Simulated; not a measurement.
# Ti2Ag: a trial structure relaxed

The task: take a trial cell of Ti2Ag to zero force and stress.

Computed with an electronic-structure code (DFT PBE, scalar-relativistic, plane waves, PAW, unless a step's input says otherwise).

## Step 1: Starting point

The structure is hexagonal, space group P6_3/mmc (No. 194). Conventional cell: a = 2.904 Å, b = 2.904 Å, c = 11.834 Å, α = 90.00°, β = 90.00°, γ = 120.00°. Ti (site symmetry 3m) is surrounded by 3 Ag at 2.20 Å. Ag (site symmetry -6m2) is surrounded by 6 Ti at 2.20 Å.

Structure file:

```cif
data_structure
_symmetry_space_group_name_H-M 'P6_3/mmc'
_symmetry_Int_Tables_number 194
_cell_length_a 2.9035
_cell_length_b 2.9035
_cell_length_c 11.8342
_cell_angle_alpha 90.000
_cell_angle_beta 90.000
_cell_angle_gamma 120.000
_cell_volume 86.40
loop_
_atom_site_label
_atom_site_type_symbol
_atom_site_symmetry_multiplicity
_atom_site_Wyckoff_symbol
_atom_site_fract_x
_atom_site_fract_y
_atom_site_fract_z
_atom_site_occupancy
Ti1 Ti 4 f 0.33333 0.66667 0.62980 1
Ag1 Ag 2 c 0.33333 0.66667 0.25000 1
```

Recipe of the guess: species swapped into a database cell of WS2 (P6_3/mmc, No. 194), with Ag on the W sites and Ti on the S sites. Lengths come from tabulated atomic sizes and are only a guess.

## Step 2: A first look at the guess

Contents of input.yaml:

```yaml
crystal:
  lattice:
    - [2.90351072, 0.0, 0.0]
    - [-1.45175536, 2.51451404, 0.0]
    - [0.0, 0.0, 11.83415282]
  atoms:
    - { symbol: Ti, position: [0.33333333, 0.66666667, 0.62980497] }
    - { symbol: Ti, position: [0.66666667, 0.33333333, 0.12980497] }
    - { symbol: Ti, position: [0.33333333, 0.66666667, 0.87019503] }
    - { symbol: Ti, position: [0.66666667, 0.33333333, 0.37019503] }
    - { symbol: Ag, position: [0.33333333, 0.66666667, 0.25] }
    - { symbol: Ag, position: [0.66666667, 0.33333333, 0.75] }
basis:
  ecutwfc: 420
kpoints:
  mp_grid: { grid: [6, 6, 2] }
hamiltonian:
  xc: pbe
scf:
  occupations: { method: gaussian, width: 0.1 }
  lower_state_search: "off"
output:
  forces: true
  stress: true
  eigenvalues: true
```

The run is started by

```
$ dft run input.yaml --threads 1 --pin off --max-ram 2560MiB --backend cpu --events-out ev --progress --plain --runs-dir out
```

Log, cut to the lines that bear on the results:

```text
Warning: RAYON_NUM_THREADS=1 ignored (pool sized by the plan → 1); use --threads N
[...]
Pseudopotentials: kind: paw
Pseudopotential: Ti, paw, valence charge 12, recommended cutoff 420 eV (normal), Ti.paw
Pseudopotential: Ag, paw, valence charge 19, recommended cutoff 420 eV (normal), Ag.paw
Functional definition: PBE
[...]
Crystal: 6 atoms, lattice volume = 86.400 Å³
Basis set: ecut = 420 eV, 1707 PW (Γ), exchange–correlation on 40×40×160 points (8 copies of the dense FFT grid, shifted against one another)
Bands: 52, of which v1, the nominal top of the filled ones, is band 43 counted from 1 (42 counted from 0)
Symmetry: 24 space group operations
Space group: P63/mmc (ITA 194), of the structure as read, at distance tolerance 4.4e-5 Å
[...]
SCF converged after 8 iterations
Free energy (F): -25161.693017 eV
[...]
E sigma→0 (E₀):  -25161.664774 eV
Entropy (-TS):   -0.056485 eV (-9.414 meV/atom)
Fermi energy:    18.970950 eV
[...]
--- Forces (eV/Å), atoms counted from 1 ---
  atom   1  Ti     0.00000000    -0.00000000   -12.76858942
  atom   2  Ti     0.00000000     0.00000000   -12.76858942
  atom   3  Ti    -0.00000000    -0.00000000    12.76858942
  atom   4  Ti    -0.00000000     0.00000000    12.76858942
  atom   5  Ag     0.00000000    -0.00000000     0.00000000
  atom   6  Ag     0.00000000     0.00000000     0.00000000
[...]
--- Stress (GPa, compression-positive) ---
       96.414494       0.000000       0.000000
        0.000000      96.414494       0.000000
        0.000000       0.000000     115.702735
  P = ⅓ Tr σ = 102.8439 GPa (1028.439 kbar)
--- Band table (eV; the first three rows and the last of 14) ---
[...]
```

Wall time 2.9 s (1 thread of Arm Neoverse V2, shared host); peak memory 0.36 GiB.

The probe gives pressure 102.8 GPa, largest force 12.77 eV/Å, gap on this mesh none (metal). A cheap, loose relaxation comes first.

(Part 1 of 4 ends here.)
